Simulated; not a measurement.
# BN: As on a B site, part 2 of 3

Aim: put As on a B site into a supercell of BN, relax it, and see where its spin, its levels and any extra charge sit.

DFT PBE, scalar-relativistic, plane waves, PAW.

## 4. The neutral defect

Contents of input.yaml:

```yaml
crystal:
  lattice:
    - [-3.830909, 2.211777, -4.226855]
    - [3.830909, -2.211777, -4.226855]
    - [-3.830909, -6.63533, 4.226855]
  atoms:
    - { symbol: As, position: [0.7008843939, 0.3405944732, 0.0271022485], spin: 0.2 }
    - { symbol: B, position: [0.1723012319, 0.835269839, -0.0015383128] }
    - { symbol: B, position: [0.8387649619, -0.0131516216, 0.8266087279] }
    - { symbol: B, position: [0.3319685884, 0.4985693961, 0.8280777506] }
    - { symbol: B, position: [0.0042828383, 0.665361238, 0.662852234] }
    - { symbol: B, position: [0.4987630946, 0.165889509, 0.6634147726] }
    - { symbol: B, position: [0.1632696684, 0.3322551731, 0.4978869461] }
    - { symbol: B, position: [0.6643035411, 0.8342962684, 0.5008666647] }
    - { symbol: B, position: [0.333899742, 0.0044718383, 0.3381214569] }
    - { symbol: B, position: [0.8263295238, 0.5038465476, 0.3391768732] }
    - { symbol: B, position: [0.4926299888, 0.6760110212, 0.1755664676] }
    - { symbol: B, position: [-2.19423e-05, 0.157999512, 0.1652016751] }
    - { symbol: B, position: [0.585856606, 0.8978758175, -0.0040254806] }
    - { symbol: B, position: [0.0899372591, 0.4239506916, -0.0038234263] }
    - { symbol: B, position: [0.7553453118, 0.5910999121, 0.8240798214] }
    - { symbol: B, position: [0.2475190678, 0.0810220652, 0.8307939689] }
    - { symbol: B, position: [0.9150675509, 0.2491836505, 0.6640767463] }
    - { symbol: B, position: [0.4144857096, 0.7489583478, 0.6634161444] }
    - { symbol: B, position: [0.0806154582, 0.9174004868, 0.4982462395] }
    - { symbol: B, position: [0.5821043118, 0.4170346668, 0.4997592412] }
    - { symbol: B, position: [0.2427705715, 0.5838380819, 0.3324857264] }
    - { symbol: B, position: [0.7460652744, 0.0821747393, 0.3325252575] }
    - { symbol: B, position: [0.406069985, 0.2554178028, 0.1749910295] }
    - { symbol: B, position: [0.9236290916, 0.7604241151, 0.166583292] }
    - { symbol: "N", position: [0.8819367112, 0.5601525201, -0.0105898266], spin: 0.2 }
    - { symbol: "N", position: [0.3592409668, 0.0245169733, -7.02386e-05] }
    - { symbol: "N", position: [0.0198337374, 0.1886654484, 0.8318454125] }
    - { symbol: "N", position: [0.5162081354, 0.6788578642, 0.8258542265] }
    - { symbol: "N", position: [0.1877854992, 0.8534411796, 0.6632098631] }
    - { symbol: "N", position: [0.6869689169, 0.3532853403, 0.6645255892] }
    - { symbol: "N", position: [0.3504255368, 0.5194027029, 0.4973258645] }
    - { symbol: "N", position: [0.8515785494, 0.0197452426, 0.499190239] }
    - { symbol: "N", position: [0.5179440018, 0.1861619756, 0.3359639125] }
    - { symbol: "N", position: [0.0145121727, 0.686862594, 0.3311398906] }
    - { symbol: "N", position: [0.6853603967, 0.8494606211, 0.1679995267] }
    - { symbol: "N", position: [0.1739309773, 0.3533965822, 0.1632306982] }
    - { symbol: "N", position: [0.7880940075, 0.0345118082, -0.0099189564], spin: 0.2 }
    - { symbol: "N", position: [0.2782270068, 0.6063767937, -0.0008283402] }
    - { symbol: "N", position: [0.9480017038, 0.768797498, 0.8230290054] }
    - { symbol: "N", position: [0.4250799152, 0.2662778921, 0.822836581], spin: 0.2 }
    - { symbol: "N", position: [0.1021800707, 0.4352502716, 0.6632620752] }
    - { symbol: "N", position: [0.6035295981, 0.9369518223, 0.6660025339] }
    - { symbol: "N", position: [0.2672867706, 0.1059612395, 0.499807206] }
    - { symbol: "N", position: [0.7721270853, 0.6073049844, 0.5054102744] }
    - { symbol: "N", position: [0.4297968231, 0.7798427869, 0.3387949309] }
    - { symbol: "N", position: [0.9301628436, 0.267944541, 0.3311440833] }
    - { symbol: "N", position: [0.5727427651, 0.4619939882, 0.2037869999], spin: 0.2 }
    - { symbol: "N", position: [0.1155395905, 0.9420150719, 0.1721210241] }
magnetization:
  spin_polarized: true
basis:
  ecutwfc: 420
  fft_grid_basis: typed
kpoints:
  mp_grid: { grid: [2, 2, 2] }
hamiltonian:
  xc: pbe
  pseudopotentials: { kind: paw }
scf:
  occupations: { method: gaussian, width: 0.05 }
output:
  forces: true
  stress: false
  eigenvalues: true
  bader: true
  write_density: true
  volumetric_format: npy
  populations: true
```

Command:

```
dft run input.yaml --threads 4 --pin off --max-ram 10240MiB --backend cpu --events-out ev --progress --plain --runs-dir out
```

Standard output:

```text
Warning: RAYON_NUM_THREADS=4 ignored (pool sized by the plan → 4); use --threads N
Engine: dft, aarch64-unknown-linux-gnu
Pseudopotentials: kind: paw
Pseudopotential: As, paw, valence charge 15, recommended cutoff 420 eV (normal), As.paw
Pseudopotential: B, paw, valence charge 3, recommended cutoff 420 eV (normal), B.paw
Pseudopotential: N, paw, valence charge 5, recommended cutoff 420 eV (normal), N.paw
Functional definition: PBE
  parameter kappa = 0.804
  parameter beta = 0.06672455060314922
  exchange = pbe_x(kappa = kappa, mu = beta*pi^2/3)
  correlation = pbe_c(beta = beta)
Crystal: 48 atoms, lattice volume = 286.517 Å³
Basis set: ecut = 420 eV, 5613 PW (Γ), exchange–correlation on 90×90×120 points (8 copies of the dense FFT grid, shifted against one another)
Bands: 151, of which v1, the nominal top of the filled ones, is band 102 counted from 1 (101 counted from 0)
Symmetry: 1 space group operations
Space group: P1 (ITA 1), of the structure as read, at distance tolerance 6.6e-5 Å
Magnetic group: BNS 1.1 (UNI 1), of the structure as read, at distance tolerance 6.6e-5 Å
k-points: 8
Non-local potential: As, projectors of the file, l = 0: 2, l = 1: 2, l = 2: 3, l = 3: 1
Non-local potential: B, projectors of the file, l = 0: 2, l = 1: 2, l = 2: 1
Non-local potential: N, projectors of the file, l = 0: 2, l = 1: 2, l = 2: 1
PAW form: soft (Blöchl's): semilocal exchange-correlation on the pseudo side does not see the compensation charge
PAW one-centre angular grid: As, 590 points (default); XC on 64 Gauss nodes
PAW one-centre angular grid: B, 110 points (default); XC on 64 Gauss nodes
PAW one-centre angular grid: N, 110 points (default); XC on 64 Gauss nodes
Initial density: superposition of atomic densities (chi_scale 0.1, normalization cell, long waves kept (reshape's long-wave potential 0.05 eV rms))
Starting moments: Σ|m| = 1 μB on 5 of 48 sites
Initial wavefunctions: pseudopotential atomic-orbital guess
Functional: x = pbe(κ = 0.804, μ = 0.2195149727645171), c = pbe(β = 0.06672455060314922)
SCF iter   1: F=—  HF=-17720.148413 eV  |F-HF|=—  |Δ(HF+E_count)|=         —  Δρ=7.71e-2 (↑7.35e-2 ↓7.71e-2)  dr2=5.49e1  dr2_m=1.22e-1  M=0.000 μB ∫|m|=0.166 μB  β_m=0.30  ethr=3.10e-3  ⟨swp⟩=6.1  Hψ=9531  notcnv=0  defer=456
preconditioner: auto → Resta (q_TF=auto, 2.578 Å⁻¹)  ε∞=3.9  [insulator: Δε(μ)=2.173 eV  Ē_g=17.884 eV  σ=0.050 eV  W_gap=1.00  n_scr=86 (ndim 8)  ℏωp=30.6 eV  f_vac=0.000  D(μ)=0.00/eV (n_scr^D=0)  ε∞_Penn≈3.9]
spin=Collinear: Resta preconditioning applied to the charge; magnetization (m = ρ↑ − ρ↓) channel mixes plain (no charge-response kernel on spin).
SCF iter   2: F=—  HF=-17708.197630 eV  |F-HF|=—  |Δ(HF+E_count)|=    1.20e1  Δρ=4.72e-2 (↑4.51e-2 ↓4.72e-2)  dr2=1.97e1  dr2_m=6.27e-2  M=0.000 μB ∫|m|=0.130 μB  β_m=0.30  ethr=3.10e-3  ⟨swp⟩=2.9  Hψ=4393  notcnv=0  defer=678
SCF iter   3: F=—  HF=-17702.661150 eV  |F-HF|=—  |Δ(HF+E_count)|=    5.54e0  Δρ=2.06e-2 (↑2.06e-2 ↓2.02e-2)  dr2=2.77e0  dr2_m=3.30e-2  M=0.000 μB ∫|m|=0.104 μB  β_m=0.30  ethr=3.10e-3  ⟨swp⟩=3.2  Hψ=3503  notcnv=0  defer=678
[... 5 lines left out ...]
spin-set hold released at iteration 7 (site moments contracting): the magnetisation degrees of freedom join the quasi-Newton model from the next iteration; the mixer history was flushed
[... 4 lines left out ...]
SCF iter  12: F=—  HF=-17702.166300 eV  |F-HF|=—  |Δ(HF+E_count)|=   6.35e-8  Δρ=1.84e-6 (↑1.84e-6 ↓1.82e-6)  dr2=1.98e-8  dr2_m=4.52e-9  M=0.000 μB ∫|m|=0.000 μB  β_m=0.77  ethr=4.90e-11  ⟨swp⟩=16.8  Hψ=14272  notcnv=0
SCF iter  13: F=—  HF=-17702.166300 eV  |F-HF|=—  |Δ(HF+E_count)|=   2.34e-9  Δρ=8.93e-7 (↑8.93e-7 ↓8.88e-7)  dr2=1.83e-9  dr2_m=1.64e-9  M=0.000 μB ∫|m|=0.000 μB  β_m=0.88  ethr=9.70e-12  ⟨swp⟩=3.8  Hψ=5347  notcnv=0
SCF iter  14: F=-17702.166300 eV  HF=-17702.166300 eV  |F-HF|=5.46e-11  |Δ(HF+E_count)|=   3.06e-9  Δρ=3.39e-7 (↑3.39e-7 ↓3.14e-7)  dr2=3.68e-10  dr2_m=1.71e-10  M=0.000 μB ∫|m|=0.000 μB  ethr=1.00e-12  ⟨swp⟩=3.1  Hψ=4202  notcnv=0
SCF 1 converged in 14 iterations: F = -17702.166300 eV  dr2 = 3.68e-10
WARN: the starting moments were not kept: the SCF closed with an absolute magnetisation of 2.6e-5 μB, where they sum to 1 μB in size (5 sites). That is at most 0.1 of that sum. Measured as dr2_m measures the in/out step, that magnetisation stands 6.9e-11 eV from none, at or under the dr2_threshold of 1.0e-7 eV: it is no larger than a step whose dr2_m would equal this threshold. The system may hold no moment; this SCF shows only that its start led to no more than that. To try another start: raise the starting moments (crystal.atoms[].spin, magnetization.per_species, magnetization.initial_magnetization, or on a non-collinear deck that types none of these the spinor_matrix: blocks that start its atoms; where the total moment is fixed, keep their sum and leave initial_magnetization as it is; typed ones take the place of any that the run laid by itself, positive ones on a crystal's lanthanoids without a Hubbard term where scf.initial_density.shell_occupations: [] is typed) or, if the notice of its spin-set hold's release reads "site moments contracting" or "site moments show no strong build", lengthen the hold (scf.mixing.spin_hold: { on: { confirm: 4 } }). Each may lead to a state that holds a moment. A second SCF, from the converged charge density, with the starting moments and any scf.initial_density.shell_occupations laid on it anew, would have followed, and was not run: the deck does not ask for one (magnetization.retry_lost_moments is false, the default). To let it run, set magnetization.retry_lost_moments: true and run the deck again, where that key's refused combinations let it; where memory then withholds it, that run's warning says so.
SCF converged after 14 iterations
Magnetization: 0.0000 μB (102.0000 up, 102.0000 down)
Absolute magnetization: 0.0000 μB (∫|ρ↑−ρ↓|, with the PAW one-centre terms)
Spin contamination: 0.0000 ħ² per cell (⟨S²⟩ above its minimum at these occupations)
Per-site moments (μB) at R_I (Å): [(4.3332455488347195e-7, 0.7766281503554919), (-9.342631039955987e-8, 0.6478926331807052), (-6.70353722957171e-8, 0.619180610625613), (-1.7267519650211335e-7, 0.6382570655186088), (4.828543469283659e-9, 0.6164801181903975), (-1.5893949423424538e-7, 0.6389865727102095), (-5.860819213645776e-8, 0.6396656475674526), (-2.6082338680799565e-8, 0.638362140800541), (1.0628589640966779e-8, 0.6268847735957357), (-1.3777746665939951e-8, 0.6327619492685104), (-3.702707568863569e-8, 0.6131164500790721), (-5.706387976960874e-8, 0.6336436240625105), (2.5696788343400974e-8, 0.6132133587757965), (-1.0424584856859308e-7, 0.6385828948812448), (-1.1267169213869184e-7, 0.6086315695258869), (-1.1905036636265982e-7, 0.6464616719122408), (-5.3108976890359233e-8, 0.6427320935428475), (-5.25237223463566e-8, 0.6406663862666201), (-1.322508276091484e-7, 0.6437368067648317), (-3.691677001095446e-8, 0.6421199302280834), (-5.310132208313645e-8, 0.6419458574260709), (-2.9503227716301832e-8, 0.6456274854794309), (-2.9185874169928355e-8, 0.6117854270842566), (-8.477476443622703e-8, 0.6403456338253163), (-6.918158083578065e-8, 0.6086315695258869), (1.8156654624016954e-7, 0.6476330156128258), (2.3081983372340804e-7, 0.6469087809949762), (2.5991444081071155e-7, 0.6372548571858284), (1.241907886709439e-7, 0.6406663862666201), (2.291579616235152e-7, 0.6421199302280834), (2.105811514589243e-8, 0.6441976155809336), (6.112867098843564e-9, 0.6427320935428475), (1.0264990126379071e-7, 0.6408223486460776), (1.8817091756356883e-7, 0.6419458574260709), (2.2396881739123524e-7, 0.6425789159513998), (1.980678802847638e-7, 0.64013891560144), (3.619100423502054e-7, 0.6132133587757965), (3.4266525610842194e-7, 0.6413088534332121), (1.3999821252433773e-7, 0.6164801181903975), (1.8012319017327627e-6, 0.6382570655186088), (1.9349444277241706e-7, 0.6396656475674526), (2.1991383149575834e-7, 0.638362140800541), (1.831621122613466e-7, 0.6356917228872723), (3.1007881479627464e-8, 0.6327619492685104), (7.925392456784606e-8, 0.6268847735957357), (-9.006236844346452e-9, 0.6473225901485727), (-2.530541989018143e-7, 0.6117854270842566), (1.4827561542474253e-7, 0.6294893326876784)]
Free energy (F): -17702.166300 eV
Harris-Foulkes:  -17702.166300 eV  (|F-HF|=5.46e-11)
Internal energy: -17702.166300 eV  (E = F + TS)
E sigma→0 (E₀):  -17702.166300 eV
Fermi energy:    15.675377 eV
--- Per-component energies (eV) ---
  E_band       = 523.492522
  E_kinetic    = 4538.911166
  E_local      = -5924.674833  (includes V_loc(G=0)·N_el)
  E_nonlocal   = 682.736784
  E_hartree    = 2186.112931
  E_xc         = -2299.421781
  E_vxc        = -2843.224326  (∫ρ·V_xc dr)
  E_paw        = -6711.147815  (= ΣΔE_a)
  E_vpaw       = -302.485453  (= ΣTr[D̂ρ^β])
  E_aug_tail   = 0.002454  (compensation charges beyond the density's cutoff)
  E_ewald      = -10174.685208
  E_smearing   = -0.000000  (= −TS)
  E_closure    = 0.000000  (closes the sum)
  Σ components = -17702.166300   (vs F -17702.166300, Δ=0.00e0)
--- Forces (eV/Å), atoms counted from 1 ---
  atom   1  As     0.00421213     0.00308986     0.00800539
  atom   2  B     -0.00521835    -0.00269761     0.00147516
  atom   3  B      0.00075672     0.00344206    -0.00407404
  atom   4  B      0.00296890     0.00353647     0.00112284
  atom   5  B     -0.00206059    -0.00009262    -0.00054464
  atom   6  B      0.00224183     0.00261682     0.00013540
  atom   7  B      0.00152901     0.00058563    -0.00202131
  atom   8  B      0.00006404    -0.00194087    -0.00239822
  atom   9  B     -0.00062334    -0.00284336    -0.00023784
  atom  10  B      0.01033213     0.00730459     0.00302776
  atom  11  B      0.00591147    -0.00041774    -0.00637895
  atom  12  B      0.01419443     0.00341481     0.00248721
  atom  13  B      0.00492207    -0.00364890     0.00186575
  atom  14  B      0.00021661     0.00546948     0.00052836
  atom  15  B      0.00620851     0.00278003    -0.00169061
  atom  16  B      0.00837881     0.00197373    -0.00284587
  atom  17  B     -0.00214458    -0.00054318     0.00164116
  atom  18  B     -0.00131941    -0.00497656    -0.00224774
  atom  19  B     -0.00086629    -0.00269765     0.00101724
  atom  20  B     -0.00586616    -0.00125275     0.00187274
  atom  21  B     -0.00442936    -0.00197769    -0.00618582
  atom  22  B     -0.00227489     0.00050775     0.00184086
  atom  23  B      0.00176058     0.01466474     0.01619461
  atom  24  B      0.00413637    -0.00510996     0.00018841
  atom  25  N     -0.02722098    -0.01970355     0.02744079
  atom  26  N     -0.00106837    -0.00421112     0.00196120
  atom  27  N      0.00141472    -0.00100675     0.00463457
  atom  28  N      0.00221395    -0.00177283    -0.00669788
  atom  29  N     -0.00100360     0.00266354     0.00318861
  atom  30  N      0.00039553     0.00147893    -0.00432380
  atom  31  N      0.00301354     0.00323687     0.00029822
  atom  32  N      0.00000357    -0.00135211    -0.00127680
  atom  33  N      0.00217387    -0.00048708    -0.00276967
  atom  34  N      0.00049474     0.00293628     0.00106439
  atom  35  N      0.00033263    -0.00038811    -0.00359358
  atom  36  N     -0.00057868    -0.00025310    -0.00122226
  atom  37  N      0.01530031    -0.02805395    -0.02268027
  atom  38  N      0.00470391    -0.00208364     0.00322876
  atom  39  N     -0.00475913    -0.00993134     0.01091287
  atom  40  N     -0.01463211    -0.00561259     0.00583232
  atom  41  N      0.00245163    -0.00091250    -0.00124103
  atom  42  N     -0.00088799     0.00292199    -0.00046082
  atom  43  N      0.00243553     0.00372127     0.00122597
  atom  44  N     -0.00332421    -0.00107671    -0.00420669
  atom  45  N     -0.00471096     0.00408363     0.00645928
  atom  46  N      0.00521431     0.00303211    -0.00445880
  atom  47  N     -0.02693010     0.03372604    -0.02673209
  atom  48  N      0.00194311    -0.00214608     0.00063308
  max |Σ_I F_I| component: 5.87e-6 eV/Å
--- Band table (eV; the first three rows and the last of 16) ---
[... 4 lines left out ...]
--- Löwdin populations: 48 sites ---
  site symbol       q [e]    m [muB]
     0     As     13.8713    -0.0000
     1      B      2.6673    -0.0000
     2      B      2.7136    -0.0000
     3      B      2.6981    -0.0000
     4      B      2.7014    -0.0000
     5      B      2.6937    -0.0000
     6      B      2.6822    -0.0000
     7      B      2.6792    -0.0000
     8      B      2.7039    -0.0000
     9      B      2.7200    -0.0000
    10      B      2.7130    -0.0000
    11      B      2.7271    -0.0000
    12      B      2.7113     0.0000
    13      B      2.7063    -0.0000
    14      B      2.6956    -0.0000
    15      B      2.6916    -0.0000
    16      B      2.6843    -0.0000
    17      B      2.6820    -0.0000
    18      B      2.6836    -0.0000
    19      B      2.6786    -0.0000
    20      B      2.6798    -0.0000
    21      B      2.6819    -0.0000
    22      B      2.7109    -0.0000
    23      B      2.7022    -0.0000
    24      N      5.3746    -0.0000
    25      N      5.3312     0.0000
    26      N      5.2969     0.0000
    27      N      5.2892     0.0000
    28      N      5.2885     0.0000
    29      N      5.2901     0.0000
    30      N      5.2898     0.0000
    31      N      5.2894     0.0000
    32      N      5.2893     0.0000
    33      N      5.2873     0.0000
    34      N      5.2989     0.0000
    35      N      5.2866     0.0000
    36      N      5.3922     0.0000
    37      N      5.2924     0.0000
    38      N      5.2759     0.0000
    39      N      5.3569     0.0000
    40      N      5.2884     0.0000
    41      N      5.2914     0.0000
    42      N      5.2859     0.0000
    43      N      5.2821    -0.0000
    44      N      5.2821     0.0000
    45      N      5.2950    -0.0000
    46      N      5.3866    -0.0000
    47      N      5.2817     0.0000
  spilling = 0.003915 (of n_electrons = 204.000000)
--- Bader charges: 48 sites ---
  site symbol  charge [e]  shift [e]    m [muB]
     0     As      1.4872     0.0121     0.0000
     1      B      2.1435     0.0003     0.0000
     2      B      2.1782     0.0004     0.0000
     3      B      2.1737     0.0003     0.0000
     4      B      2.1833     0.0003     0.0000
     5      B      2.1644     0.0003     0.0000
     6      B      2.1628     0.0003     0.0000
     7      B      2.1610     0.0003     0.0000
     8      B      2.1878     0.0004     0.0000
     9      B      2.1520     0.0003     0.0000
    10      B      2.1819     0.0003     0.0000
    11      B      2.1608     0.0003     0.0000
    12      B      2.1717     0.0003     0.0000
    13      B      2.1572     0.0003     0.0000
    14      B      2.1783     0.0003     0.0000
    15      B      2.1639     0.0003     0.0000
    16      B      2.1635     0.0003     0.0000
    17      B      2.1654     0.0003     0.0000
    18      B      2.1600     0.0003     0.0000
    19      B      2.1626     0.0003     0.0000
    20      B      2.1588     0.0003     0.0000
    21      B      2.1642     0.0003     0.0000
    22      B      2.1682     0.0003     0.0000
    23      B      2.1562     0.0003     0.0000
    24      N     -2.0334     0.0030     0.0000
    25      N     -2.1265     0.0001     0.0000
    26      N     -2.1498     0.0002     0.0000
    27      N     -2.1671     0.0003     0.0000
    28      N     -2.1660     0.0003     0.0000
    29      N     -2.1634     0.0003     0.0000
    30      N     -2.1598     0.0003     0.0000
    31      N     -2.1633     0.0003     0.0000
    32      N     -2.1690     0.0003     0.0000
    33      N     -2.1503     0.0002     0.0000
    34      N     -2.1532     0.0002     0.0000
    35      N     -2.1541     0.0003     0.0000
    36      N     -2.0491     0.0020     0.0000
    37      N     -2.1635     0.0003     0.0000
    38      N     -2.1788     0.0004     0.0000
    39      N     -1.9637     0.0035     0.0000
    40      N     -2.1636     0.0003     0.0000
    41      N     -2.1624     0.0003     0.0000
    42      N     -2.1681     0.0003     0.0000
    43      N     -2.1664     0.0003     0.0000
    44      N     -2.1639     0.0003     0.0000
    45      N     -2.1489     0.0002     0.0000
    46      N     -2.0565     0.0023     0.0000
    47      N     -2.1658     0.0003     0.0000
  estimated error of the sums over rays = 5.2e-4 e
```

Run time: 4.3 min. Hardware: 4 threads of Arm Neoverse N1, shared host; peak memory 1.5 GiB.

Density of the defect cell less that of the perfect one in a lattice plane of the grid's cell (edges 6.12 and 8.75 Å, at 0.332 of the third edge), which holds As and B and N.

Values in e/Å³, 12 rows by 8 columns:
```
-0.01  0.03  0.00 -0.05 -0.40  0.05  0.00 -0.04
 0.03  0.01  0.01  0.18 -0.20 -0.02 -0.01  0.00
-0.01 -0.01  0.04  0.14  0.01 -0.03 -0.05 -0.01
 0.00  0.01  0.01  0.01  0.00 -0.03  0.02  0.01
 0.06  0.06 -0.01  0.00  0.01  0.08  0.03  0.01
 0.01 -0.01  0.00  0.00  0.01  0.01  0.00  0.00
-0.11 -0.04  0.01  0.01  0.03 -0.01  0.00  0.02
-0.20 -0.02  0.00  0.01 -0.01 -0.02  0.03  0.08
-0.04  0.00 -0.10  0.03  0.16  0.05 -0.02  0.00
 0.07  0.30 -0.36  0.00  0.16 -0.60  0.10  0.16
 0.08  0.12 -0.06 -0.01 -0.27  0.32  5.86  0.34
-0.04 -0.02  0.00 -0.01 -0.01  8.74  7.80  0.04
```
Columns run along the first of these edges and rows up along the second, over one cell in 8 and 12 even steps from the bottom left corner. Atoms in the plane (fractional): As at (0.70, 0.03), B at (0.16, 0.50), N at (0.69, 0.66), N at (0.17, 0.16).

[end of part 2 of 3]
